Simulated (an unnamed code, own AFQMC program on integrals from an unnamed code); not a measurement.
# WB+ (triplet): AFQMC on the coupled-cluster ladder, def2-SVP, part 2 of 2

unnamed code, Gaussian basis, and an in-house AFQMC program on its integrals; all values are calculated; def2-SVP, frozen cores.

### Step 13. CCSD(T) on ROHF

in.yaml reads:

```yaml
crystal:
  periodic: [false, false, false]
  atoms:
    - {symbol: W, position_ang: [0.000000, 0.000000, 0.000000]}
    - {symbol: B, position_ang: [0.000000, 0.000000, 1.756200]}
basis:
  gaussian: {orbitals: def2-SVP}
total_charge: 1
magnetization: {spin_polarized: false, initial_magnetization: 2}
correlation: {method: ccsd_t, electrons: outside_noble_gas, hamiltonian_folder: ham}
```

Command:

```
> dft run in.yaml --threads 1 --pin off --events-out ev --progress --plain --max-ram 1843MiB
```

Log, shortened:

```text
Functional definition: HF
  name "HF"
  cite "Fock, Z. Phys. 61, 126 (1930) doi:10.1007/BF01340294"
  parent pbe
[...]
463 factors; integrals over basis functions are off by at most 6.1e-4 eV
[...]
mean field -2463.78794833 eV, -90.5425370856 hartree, gradient 3.7e-6 eV, S^2 2.000000; 28 other end points of the search recorded, 0 dependent functions left out
[...]
determinant -2463.78794833 eV, -90.5425370856 hartree, with singles and doubles -2469.33151223 eV, -90.7462593015 hartree
determinant -2463.02972697 eV, -90.5146729648 hartree, with singles and doubles -2468.61952413 eV, -90.7200942212 hartree
determinant -2463.02787563 eV, -90.5146049293 hartree, with singles and doubles -2468.58120908 eV, -90.7186861694 hartree
determinant -2462.88445380 eV, -90.5093342743 hartree, with singles and doubles -2468.14426260 eV, -90.7026286823 hartree
[...]
determinant -2461.36811478 eV, -90.4536098431 hartree, with singles and doubles -2466.33014466 eV, -90.6359610778 hartree
determinant -2461.34170808 eV, -90.4526394145 hartree, with singles and doubles -2466.32185605 eV, -90.6356564769 hartree
determinant -2460.29886228 eV, -90.4143155385 hartree, with singles and doubles -2465.52439201 eV, -90.6063502138 hartree
unrestricted determinant -2464.42748230 eV, -90.5660395257 hartree, S^2 3.1351
5 core orbitals not correlated: weight in the atoms' cores, before any rotation towards them, 0.997 or more for the frozen orbitals, at most 0.002 for the correlated occupied ones
reference -2463.78794833 eV, -90.5425370856 hartree; 5, 3 occupied and 36, 38 virtual orbitals, 463 factors
second order -5.42958853 eV of doubles, -0.02144151 eV of singles
cycle   1  -5.54155047 eV  change    2.0e-3 eV  update   4.3e-3
[...]
cycle  12  -5.54468218 eV  change   -1.1e-6 eV  update   2.7e-6
perturbative correction -0.36386933 eV, -0.0133719513 hartree
Total energy: -2469.69649984 eV, -90.7596723486 hartree
```

It took 13 s on 1 thread of Arm Neoverse V1, shared host; peak memory 0.34 GiB.

From the report: correlation -5.9086 eV; T1 0.046; largest double amplitude 0.06.

This run also writes the integrals to the folder ham.

### Step 14. CCSDT(Q) on ROHF

Changes to in.yaml since step 13:

```diff
@@ -9,2 +9,2 @@
 magnetization: {spin_polarized: false, initial_magnetization: 2}
-correlation: {method: ccsd_t, electrons: outside_noble_gas, hamiltonian_folder: ham}
+correlation: {method: ccsdt_q, electrons: outside_noble_gas}
```

Launched as before.

Log, shortened:

```text
Functional definition: HF
  name "HF"
  cite "Fock, Z. Phys. 61, 126 (1930) doi:10.1007/BF01340294"
  parent pbe
[...]
833 factors; integrals over basis functions are off by at most 1.3e-7 eV
[...]
a density is far from that of the atoms, so the factors are made again for it
875 factors; integrals over basis functions are off by at most 1.6e-7 eV
[...]
mean field -2463.78797472 eV, -90.5425380556 hartree, gradient 3.7e-6 eV, S^2 2.000000; 29 other end points of the search recorded, 0 dependent functions left out
[...]
determinant -2463.78797472 eV, -90.5425380556 hartree, with singles and doubles -2469.33153093 eV, -90.7462599888 hartree
determinant -2463.02975772 eV, -90.5146740948 hartree, with singles and doubles -2468.61954731 eV, -90.7200950732 hartree
determinant -2463.02790645 eV, -90.5146060619 hartree, with singles and doubles -2468.58122201 eV, -90.7186866445 hartree
[...]
determinant -2461.36813574 eV, -90.4536106132 hartree, with singles and doubles -2466.33016977 eV, -90.6359620003 hartree
determinant -2461.34172906 eV, -90.4526401857 hartree, with singles and doubles -2466.32188035 eV, -90.6356573698 hartree
determinant -2460.29888642 eV, -90.4143164256 hartree, with singles and doubles -2465.52450604 eV, -90.6063544043 hartree
unrestricted determinant -2464.42750992 eV, -90.5660405407 hartree, S^2 3.1351
5 core orbitals not correlated: weight in the atoms' cores, before any rotation towards them, 0.997 or more for the frozen orbitals, at most 0.002 for the correlated occupied ones
reference -2463.78797472 eV, -90.5425380556 hartree; 5, 3 occupied and 36, 38 virtual orbitals, 875 factors
second order -5.42960166 eV of doubles, -0.02144141 eV of singles
cycle   1  -5.10939825 eV  change    3.4e-1 eV  update   1.4e-1
[...]
cycle  24  -5.93283010 eV  change   -1.3e-7 eV  update   9.3e-7
perturbative correction -0.03978213 eV, -0.0014619664 hartree
Total energy: -2469.76058695 eV, -90.7620275067 hartree
```

Run time: 46 s. Hardware: 1 thread of Arm Neoverse V1, shared host; peak memory 0.34 GiB.

From the report: correlation -5.9726 eV; T1 0.044; largest double amplitude 0.07.

### Step 15. Phaseless AFQMC, CISD trial on ROHF

It reads the integrals that the CCSD(T) run on this determinant wrote.

Command:

```
> afqmc ham --method phaseless --trial cisd --walkers 60 --populations 1 --least-time 40 --time-step 0.005 --steps-per-block 50 --equilibration-blocks 40 --max-blocks 300 --target-error 0.00034 --factor-cut 1e-05 --start spin_pure --seed 1659 --release-times 0.24,0.6,1.2,2,3,4.2 --release-step 0.04 --release-every 4 --taylor-order 6
```

Log:

```text
orbitals 41  electrons 5 3  factors 343 of 463
reference energy -90.54253709 Eh
CCSD correlation -0.20376326 Eh in 18 cycles, weight of the determinant in the CISD state 0.8415
energy of the start -90.746300 Eh
 block  time / (1/Eh)  mean weight  energy / Eh
     1     0.250  1.0001  -90.744927
     2     0.500  1.0007  -90.744663
     3     0.750  1.0012  -90.746394
     4     1.000  1.0022  -90.749156
     5     1.250  0.9993  -90.754484
     6     1.500  0.9990  -90.757076
     7     1.750  0.9993  -90.768260
     8     2.000  1.0005  -90.777743
     9     2.250  0.9989  -90.754979
    10     2.500  1.0011  -90.755831
    17     4.250  0.9981  -90.756560
    25     6.250  0.9982  -90.751761
    33     8.250  0.9990  -90.760416
    41    10.250  1.0007  -90.752646
    49    12.250  0.9987  -90.769080
    57    14.250  1.0002  -90.755007
    65    16.250  1.0002  -90.764176
    73    18.250  0.9982  -90.765514
    81    20.250  0.9986  -90.758269
    89    22.250  0.9981  -90.758919
    97    24.250  1.0007  -90.767593
   105    26.250  0.9983  -90.755772
   113    28.250  1.0022  -90.756825
   121    30.250  1.0007  -90.755036
   129    32.250  1.0012  -90.757728
   137    34.250  0.9994  -90.750296
   145    36.250  1.0004  -90.762347
   153    38.250  1.0001  -90.758465
   161    40.250  1.0011  -90.760826
   169    42.250  1.0009  -90.762707
   177    44.250  0.9995  -90.749956
   185    46.250  0.9982  -90.759952
   193    48.250  1.0000  -90.769867
   201    50.250  1.0027  -90.751205
   209    52.250  1.0006  -90.749815
   217    54.250  1.0029  -90.754080
   225    56.250  1.0005  -90.771273
   233    58.250  1.0028  -90.753108
   241    60.250  1.0010  -90.763598
   249    62.250  1.0008  -90.741135
   257    64.250  1.0001  -90.757333
   265    66.250  1.0014  -90.755871
   273    68.250  0.9994  -90.759238
   281    70.250  0.9982  -90.773208
   289    72.250  0.9994  -90.752975
   297    74.250  1.0014  -90.754030
   305    76.250  0.9990  -90.754191
   313    78.250  0.9980  -90.761809
   321    80.250  0.9983  -90.754504
   329    82.250  0.9993  -90.757882
   337    84.250  1.0009  -90.754294
blocks merged  error / Eh  count
     1  0.000468  300
     2  0.000545  150
     4  0.000625  75
     8  0.000750  37
    16  0.000700  18
    32  0.000781  9
released: time / (1/Eh)  energy / Eh  error  mean overlap
  0.24  -90.759823  0.000854  1.0012
  0.60  -90.760483  0.001171  1.0068
  1.20  -90.761755  0.000952  1.0009
  2.00  -90.760989  0.001485  1.0100
  3.00  -90.761022  0.002105  0.9875
  4.20  -90.765379  0.003193  0.9529
energy -90.759453 +/- 0.000750 Eh
```

Energy -2469.6905 ± 0.0204 eV. Caveats: constraint bias not in the error; error above the target.

### Step 16. Phaseless AFQMC, single-determinant trial on ROHF

It reads the integrals that the CCSD(T) run on this determinant wrote.

Command:

```
> afqmc ham --method phaseless --trial hf --walkers 120 --populations 1 --least-time 40 --time-step 0.005 --steps-per-block 20 --equilibration-blocks 160 --max-blocks 600 --target-error 0.00102 --factor-cut 1e-05 --start spin_pure --seed 9438 --taylor-order 6
```

Log:

```text
orbitals 41  electrons 5 3  factors 343 of 463
reference energy -90.54253709 Eh
CCSD correlation -0.20376326 Eh in 18 cycles, weight of the determinant in the CISD state 0.8415
energy of the start -90.542538 Eh
 block  time / (1/Eh)  mean weight  energy / Eh
     1     0.100  1.0005  -90.574545
     2     0.200  0.9995  -90.599269
     3     0.300  1.0011  -90.619924
     4     0.400  1.0008  -90.649307
     5     0.500  1.0014  -90.661457
     6     0.600  1.0004  -90.667562
     7     0.700  0.9995  -90.669930
     8     0.800  1.0011  -90.680742
     9     0.900  1.0007  -90.689082
    10     1.000  1.0014  -90.693361
    20     2.000  1.0002  -90.733284
    39     3.900  1.0000  -90.760751
    58     5.800  1.0006  -90.795624
    77     7.700  0.9992  -90.739838
    96     9.600  1.0002  -90.745231
   115    11.500  1.0004  -90.708106
   134    13.400  0.9997  -90.751222
   153    15.300  1.0004  -90.726582
   172    17.200  1.0001  -90.733399
   191    19.100  0.9995  -90.738763
   210    21.000  0.9982  -90.742241
   229    22.900  1.0011  -90.705431
   248    24.800  0.9988  -90.727017
   267    26.700  1.0014  -90.741122
   286    28.600  0.9999  -90.723364
   305    30.500  0.9987  -90.749365
   324    32.400  1.0016  -90.823504
   343    34.300  1.0008  -90.747828
   362    36.200  1.0008  -90.722906
   381    38.100  1.0000  -90.728150
   400    40.000  1.0010  -90.745341
   419    41.900  0.9973  -90.718766
   438    43.800  0.9998  -90.718841
   457    45.700  0.9998  -90.791835
   476    47.600  1.0009  -90.791919
   495    49.500  1.0007  -90.706720
   514    51.400  1.0003  -90.721522
   533    53.300  1.0006  -90.757004
   552    55.200  0.9999  -90.738330
   571    57.100  0.9988  -90.729300
   590    59.000  0.9993  -90.751856
   609    60.900  1.0015  -90.742292
   628    62.800  1.0001  -90.755216
   647    64.700  1.0012  -90.753912
   666    66.600  0.9990  -90.755320
   685    68.500  0.9988  -90.751733
   704    70.400  0.9923  -90.785082
   723    72.300  1.0005  -90.760637
   742    74.200  0.9985  -90.755229
blocks merged  error / Eh  count
     1  0.000912  600
     2  0.001208  300
     4  0.001576  150
     8  0.002049  75
    16  0.002515  37
    32  0.002571  18
    64  0.003207  9
energy -90.746781 +/- 0.002571 Eh
```

Energy -2469.3457 ± 0.0700 eV. Caveats: constraint bias not in the error; error above the target.

### Step 17. Free-projection AFQMC, CISD trial on ROHF

It reads the integrals that the CCSD(T) run on this determinant wrote.

Command:

```
> afqmc ham --method free --trial cisd --walkers 60 --time-step 0.03 --max-blocks 80 --target-error 0.00034 --factor-cut 1e-05 --seed 1794 --times 0,0.3,0.6,1.2,1.8,2.4,3.6,4.8,6 --taylor-order 8
```

Log:

```text
orbitals 41  electrons 5 3  factors 343 of 463
reference energy -90.54253709 Eh
CCSD correlation -0.20376326 Eh in 18 cycles, weight of the determinant in the CISD state 0.8415
repeat  energy at the last time / Eh  error
    10  -90.762823  0.003942
    20  -90.759340  0.002761
    30  -90.759908  0.002489
    40  -90.760574  0.002188
    50  -90.761224  0.001921
    60  -90.760821  0.001669
    70  -90.761715  0.001696
    80  -90.761898  0.001582
time / (1/Eh)  energy / Eh  error  mean overlap
  0.00  -90.745916  0.000287  1.1862
  0.30  -90.753031  0.000415  1.1847
  0.60  -90.756513  0.000444  1.1828
  1.20  -90.759527  0.000440  1.1809
  1.80  -90.760746  0.000502  1.1952
  2.40  -90.760810  0.000646  1.2008
  3.60  -90.761480  0.000846  1.2126
  4.80  -90.761325  0.001005  1.2314
  6.00  -90.761898  0.001582  1.2588
energy -90.761898 +/- 0.001582 Eh
```

Energy -2469.7571 ± 0.0430 eV. The run doesn't count as converged. Caveats: remainder of the start not in the error; error above the target.

### Step 18. All levels side by side

On the ROHF determinant, counted from CCSDT(Q) (a yardstick, not exact):

```
                                                             level  energy (eV)  from CCSDT(Q) (kcal/mol)  statistical error (kcal/mol)
                                                                HF   -2463.7879                   +137.73                                       
                                                               MP2   -2469.2390                    +12.03                                       
                                                              CCSD   -2469.3326                     +9.87                                       
                                                           CCSD(T)   -2469.6965                     +1.48                                       
                                                          CCSDT(Q)   -2469.7606                      0.00                                       
               Phaseless AFQMC, CISD trial, step 0.005, 60 walkers   -2469.6905                     +1.62                          0.47
Phaseless AFQMC, single-determinant trial, step 0.005, 120 walkers   -2469.3457                     +9.57                          1.61
```

The functionals' totals stand on their own zeros and serve differences with other points: PBE -2485.947 eV; r2SCAN -2486.372 eV; PBE0 -2484.663 eV; B3LYP -2486.674 eV; wB97M-V -2483.081 eV; B2PLYP -2479.857 eV.

### Step 19. What came out

This closing draws on all 2 parts.

| quantity | value |
| --- | --- |
| CCSD(T) on ROHF from CCSDT(Q) | +1.48 kcal/mol |
| Phaseless AFQMC, CISD trial on ROHF from CCSDT(Q) | +1.62 ± 0.47 kcal/mol |
| Phaseless AFQMC, single-determinant trial on ROHF from CCSDT(Q) | +9.57 ± 1.61 kcal/mol |

On ROHF the phaseless walk with the CISD trial lies +1.62 kcal/mol from CCSDT(Q), 3 times its error bar. A single-determinant trial moves the result by +7.95 kcal/mol. Error bars are statistical and leave out the constraint, the time step and what remains of the start. W carries a core potential, and spin-orbit coupling is left out.
